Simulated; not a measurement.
# GePO (doublet): correlated methods under varied settings at a displaced geometry (v1)

Aim: run GePO (doublet) at one geometry under a spread of methods and options, and see what each costs and gives.

Computed with an electronic-structure code, Gaussian basis. Level: the settings change from run to run.

31 further runs of the same task are left out: 8 for a known fault of the program, 14 that didn't finish, 9 set aside as unsound or not needed. Runs told in other sessions of the task aren't counted.

## Step 1: The geometry

The geometry is a PBE0/def2-TZVP stationary point (not a proven minimum) with its atoms shifted at random (size 0.040 Å). No spin-orbit coupling is included. The filled d shell of Ge may be among the frozen orbitals whatever the setting's name suggests.

3 atoms, charge 0, spin multiplicity 2.

Atoms are counted from 1 here; the program's logs count them from 0.

Bond lengths: Ge1–O2 1.791 Å, O2–P3 1.643 Å. Angles: Ge1–O2–P3 176.9°.

## Step 2: CCSDT on ROHF/STO-3G

The input, in.yaml:

```yaml
crystal:
  periodic: [false, false, false]
  atoms:
    - {symbol: Ge, position_ang: [-0.015433, -0.009008, 1.740840]}
    - {symbol: O, position_ang: [-0.016266, -0.025151, -0.050013]}
    - {symbol: P, position_ang: [0.031698, 0.034159, -1.690827]}
basis:
  gaussian: {orbitals: STO-3G, point_charges: [{charge: -1.00, position_ang: [3.611, 0.819, 0.813]}]}
magnetization: {spin_polarized: false, initial_magnetization: 1}
correlation: {method: ccsdt, electrons: outside_noble_gas}
accuracy: high
scf: {lower_state_search: off}
```

Launch:

```console
$ dft run in.yaml --threads 1 --pin off --events-out ev --progress --plain --max-ram 2393MiB
```

The program printed (excerpt; [...] marks lines left out):

```text
Functional definition: HF
  name "HF"
  cite "Fock, Z. Phys. 61, 126 (1930) doi:10.1007/BF01340294"
  parent pbe
[...]
474 factors; integrals over basis functions are off by at most 4.0e-9 eV
[...]
mean field -67004.12142402 eV, -2462.3560453078 hartree, gradient 8.9e-8 eV, S^2 0.750000; 0 other end points of the search recorded, 0 dependent functions left out
20 core orbitals not correlated, not the lowest: weight in the atoms' cores, before any rotation towards them, 0.916 or more for the frozen orbitals, at most 0.083 for the correlated occupied ones
reference -67004.12142402 eV, -2462.3560453078 hartree; 8, 7 occupied and 4, 5 virtual orbitals, 474 factors
second order -4.44587558 eV of doubles, -0.01627331 eV of singles
cycle   1  -4.10024863 eV  change   -4.0e-1 eV  update   1.6e-1
[...]
cycle  67  -5.39253393 eV  change   -1.3e-9 eV  update   1.0e-9
WARN: these amplitudes may be one of several solutions (largest doubles amplitude 0.37, level shift 3.13 eV)
Total energy: -67009.51395795 eV, -2462.5542172746 hartree
Checks for a lower state left out: stability, starts, cluster_reference, orbital_swaps, neighbouring_geometries, increment
```

Wall time 1.5 s (1 thread of Arm Neoverse V1, shared host).

From the report: correlation -5.3925 eV; T1 0.067; largest double amplitude 0.37. The report flags that the cluster equations may have other roots.

## Step 3: CCSD(T) on ROHF/STO-3G

The input, in.yaml:

```yaml
crystal:
  periodic: [false, false, false]
  atoms:
    - {symbol: Ge, position_ang: [-0.015433, -0.009008, 1.740840]}
    - {symbol: O, position_ang: [-0.016266, -0.025151, -0.050013]}
    - {symbol: P, position_ang: [0.031698, 0.034159, -1.690827]}
basis:
  gaussian: {orbitals: STO-3G}
magnetization: {spin_polarized: false, initial_magnetization: 1}
hamiltonian: {pseudopotentials: {relativity: none}}
correlation: {method: ccsd_t, electrons: outside_noble_gas}
```

Launched as before.

The program printed (excerpt; [...] marks lines left out):

```text
Functional definition: HF
  name "HF"
  cite "Fock, Z. Phys. 61, 126 (1930) doi:10.1007/BF01340294"
  parent pbe
[...]
342 factors; integrals over basis functions are off by at most 2.4e-5 eV
[...]
mean field -67004.11889378 eV, -2462.3559523235 hartree, gradient 7.4e-11 eV, S^2 0.750000; 20 other end points of the search recorded, 0 dependent functions left out
[...]
determinant -67004.11889378 eV, -2462.3559523235 hartree, with singles and doubles -67008.10599658 eV, -2462.5024756488 hartree
determinant -67004.11879725 eV, -2462.3559487759 hartree, with singles and doubles -67008.10598054 eV, -2462.5024750593 hartree
determinant -67003.78873558 eV, -2462.3438192333 hartree, with singles and doubles -67008.72002620 eV, -2462.5250408210 hartree
determinant -67003.78614519 eV, -2462.3437240383 hartree, with singles and doubles -67008.71917855 eV, -2462.5250096706 hartree
[...]
determinant -67003.38040426 eV, -2462.3288133342 hartree, with singles and doubles -67008.75438564 eV, -2462.5263035070 hartree
determinant -67003.38040426 eV, -2462.3288133342 hartree, with singles and doubles -67008.81417670 eV, -2462.5285007883 hartree
unrestricted determinant -67006.03215928 eV, -2462.4262635335 hartree, S^2 1.7029
20 core orbitals not correlated, not the lowest: weight in the atoms' cores, before any rotation towards them, 0.926 or more for the frozen orbitals, at most 0.074 for the correlated occupied ones
reference -67003.78873558 eV, -2462.3438192333 hartree; 8, 7 occupied and 4, 5 virtual orbitals, 342 factors
second order -4.50084274 eV of doubles, -0.01639910 eV of singles
cycle   1  -4.96513564 eV  change    1.7e-6 eV  update   3.6e-6
cycle   2  -4.96513513 eV  change    5.1e-7 eV  update   2.9e-6
perturbative correction -0.50519201 eV, -0.0185654639 hartree
WARN: these amplitudes may be one of several solutions (largest doubles amplitude 0.34, level shift 3.32 eV)
Total energy: -67009.25906272 eV, -2462.5448500477 hartree
```

Run time: 21 s. Hardware: 1 thread of Arm Neoverse V1, shared host.

From the report: correlation -5.4703 eV; T1 0.068; largest double amplitude 0.34. The report flags that the cluster equations may have other roots.

## Step 4: MP2 on UHF/STO-3G

The input, in.yaml:

```yaml
crystal:
  periodic: [false, false, false]
  atoms:
    - {symbol: Ge, position_ang: [-0.015433, -0.009008, 1.740840]}
    - {symbol: O, position_ang: [-0.016266, -0.025151, -0.050013]}
    - {symbol: P, position_ang: [0.031698, 0.034159, -1.690827]}
basis:
  gaussian: {orbitals: STO-3G}
magnetization: {spin_polarized: true, initial_magnetization: 1}
correlation: {method: mp2, electrons: all}
accuracy: high
```

Same command.

The program printed (excerpt; [...] marks lines left out):

```text
Functional definition: HF
  name "HF"
  cite "Fock, Z. Phys. 61, 126 (1930) doi:10.1007/BF01340294"
  parent pbe
[...]
474 factors; integrals over basis functions are off by at most 4.3e-9 eV
[...]
mean field -67006.03231004 eV, -2462.4262690740 hartree, gradient 7.6e-11 eV, S^2 1.702931; 18 other end points of the search recorded, 0 dependent functions left out
reference -67006.03231004 eV, -2462.4262690740 hartree; 28, 27 occupied and 4, 5 virtual orbitals, 474 factors
second order -2.41920444 eV of doubles, -0.00000000 eV of singles
Total energy: -67008.45151448 eV, -2462.5151731974 hartree
```

Wall time 7 s (1 thread of Arm Neoverse V1, shared host).

From the report: ⟨S²⟩ of the determinant 1.703 (pure doublet: 0.75). The determinant of MP2 (⟨S²⟩ 1.70) is far from a pure spin state, so its energy mixes those of several spin states; that is harmless only where they are near-degenerate.

## Step 5: CCSD on UHF/cc-pVDZ

Edit in.yaml of step 4 so:

```diff
@@ -7,5 +7,5 @@
 basis:
-  gaussian: {orbitals: STO-3G}
+  gaussian: {orbitals: cc-pVDZ, point_charges: [{charge: -1.00, position_ang: [4.048, -0.436, -0.225]}]}
 magnetization: {spin_polarized: true, initial_magnetization: 1}
-correlation: {method: mp2, electrons: all}
-accuracy: high
+correlation: {method: ccsd, electrons: outside_noble_gas}
+output: {forces: true}
```

Same command.

The program printed (excerpt; [...] marks lines left out):

```text
Functional definition: HF
  name "HF"
  cite "Fock, Z. Phys. 61, 126 (1930) doi:10.1007/BF01340294"
  parent pbe
[...]
650 factors; integrals over basis functions are off by at most 7.2e-4 eV
[...]
mean field -67781.46631923 eV, -2490.9229433036 hartree, gradient 3.6e-6 eV, S^2 1.751273; 21 other end points of the search recorded, 0 dependent functions left out
determinant -67781.46631923 eV, -2490.9229433036 hartree, with singles and doubles -67790.78115543 eV, -2491.2652572203 hartree
determinant -67781.29585105 eV, -2490.9166787136 hartree, with singles and doubles -67790.61891822 eV, -2491.2592951126 hartree
determinant -67781.03735828 eV, -2490.9071792796 hartree, with singles and doubles -67790.41720754 eV, -2491.2518823820 hartree
determinant -67780.95212258 eV, -2490.9040469252 hartree, with singles and doubles -67790.18422394 eV, -2491.2433203927 hartree
[...]
determinant -67779.15842869 eV, -2490.8381298906 hartree, with singles and doubles -67790.18622257 eV, -2491.2433938409 hartree
20 core orbitals not correlated: weight in the atoms' cores, before any rotation towards them, 0.995 or more for the frozen orbitals, at most 0.006 for the correlated occupied ones
reference -67781.46631923 eV, -2490.9229433036 hartree; 8, 7 occupied and 31, 32 virtual orbitals, 650 factors
second order -8.55330409 eV of doubles, -0.00000000 eV of singles
cycle   1  -9.32388025 eV  change    2.9e-6 eV  update   8.6e-6
[...]
cycle  14  -9.32387729 eV  change   -4.9e-8 eV  update   7.2e-8
[...]
Total energy: -67790.79019651 eV, -2491.2655894739 hartree
Atom 0 at    -0.015433    -0.009008     1.740840 Å, force     0.281665    -0.032209    -0.104901 eV/Å
Atom 1 at    -0.016266    -0.025151    -0.050013 Å, force    -0.288434     0.024779     0.239421 eV/Å
Atom 2 at     0.031698     0.034159    -1.690827 Å, force     0.105494    -0.005277    -0.222944 eV/Å
Dipole moment:     0.219273    -0.012941     0.191368 e Å
```

Wall time 57 s (1 thread of Arm Neoverse V1, shared host).

From the report: ⟨S²⟩ of the determinant 1.751 (pure doublet: 0.75); correlation -9.3239 eV; T1 0.036; largest double amplitude 0.06. The determinant of CCSD (⟨S²⟩ 1.75) is far from a pure spin state, so its energy mixes those of several spin states; that is harmless only where they are near-degenerate.

## Step 6: NEVPT2(9,6)/cc-pVDZ

The input, in.yaml:

```yaml
crystal:
  periodic: [false, false, false]
  atoms:
    - {symbol: Ge, position_ang: [-0.015433, -0.009008, 1.740840]}
    - {symbol: O, position_ang: [-0.016266, -0.025151, -0.050013]}
    - {symbol: P, position_ang: [0.031698, 0.034159, -1.690827]}
basis:
  gaussian: {orbitals: cc-pVDZ}
magnetization: {spin_polarized: false, initial_magnetization: 1}
correlation: {method: sc_nevpt2, electrons: outside_noble_gas, active_space: {window: {electrons: 9, orbitals: 6}}}
accuracy: high
output: {forces: true}
```

The command is unchanged.

The program printed (excerpt; [...] marks lines left out):

```text
Functional definition: HF
  name "HF"
  cite "Fock, Z. Phys. 61, 126 (1930) doi:10.1007/BF01340294"
  parent pbe
[...]
1132 factors; integrals over basis functions are off by at most 4.4e-9 eV
[...]
mean field -67779.47783990 eV, -2490.8498680360 hartree, gradient 9.4e-8 eV, S^2 0.750000; 21 other end points of the search recorded, 0 dependent functions left out
reference -67779.47783990 eV, -2490.8498680360 hartree; 28, 27 occupied and 31, 32 virtual orbitals, 1132 factors
state -67781.16088723 eV, -2490.9117188848 hartree
state -67781.16088723 eV, -2490.9117188848 hartree; corrected -67789.81126488 eV, -2491.2296144001 hartree
state -67779.87747687 eV, -2490.8645544240 hartree
state -67779.87747687 eV, -2490.8645544240 hartree; corrected -67788.45067092 eV, -2491.1796134941 hartree
state -67781.16088723 eV, -2490.9117188848 hartree; corrected -67789.81126488 eV, -2491.2296144001 hartree
[...]
Total energy: -67789.81126488 eV, -2491.2296144001 hartree
Atom 0 at    -0.015433    -0.009008     1.740840 Å, force    -0.007775    -0.009725     0.252714 eV/Å
Atom 1 at    -0.016266    -0.025151    -0.050013 Å, force     0.004318     0.007898     0.160260 eV/Å
Atom 2 at     0.031698     0.034159    -1.690827 Å, force     0.003457     0.001827    -0.412973 eV/Å
Dipole moment:     0.003529     0.007733     0.284816 e Å
```

It took 1.7 min on 1 thread of Arm Neoverse V1, shared host.

From the report: 45 determinants; active occupations 2.00, 2.00, 2.00, 1.35, 1.00, 0.65.

## Step 7: The runs in one table

 † marks a result that the program doubts.

```csv
level,correlated,functions,energy (eV),time
CCSDT on ROHF/STO-3G (beside a point charge) †,outside noble gas,32,-67009.5140,1.5 s
CCSD(T) on ROHF/STO-3G †,outside noble gas,32,-67009.2591,21 s
MP2 on UHF/STO-3G,all,32,-67008.4515,7 s
CCSD on UHF/cc-pVDZ (beside a point charge),outside noble gas,59,-67790.7902,57 s
"NEVPT2(9,6)/cc-pVDZ",outside noble gas,59,-67789.8113,1.7 min
```

## Step 8: Results

| quantity | value |
| --- | --- |
| runs | 5 |
| quickest | CCSDT on ROHF/STO-3G (beside a point charge) †, 1.5 s |
| slowest | NEVPT2(9,6)/cc-pVDZ, 1.7 min |

What this shows: Total energies in different bases, with other cores or another treatment of relativity can't be set against each other. «valence» and «outside noble gas» are the program's key words; the logs give how many orbitals each freezes, and for Ga to Kr the 3d shell needn't follow the word's plain sense. NEVPT2(9,6)/cc-pVDZ took 67 times as long as CCSDT on ROHF/STO-3G (beside a point charge) †; the jobs differ in more than the method.
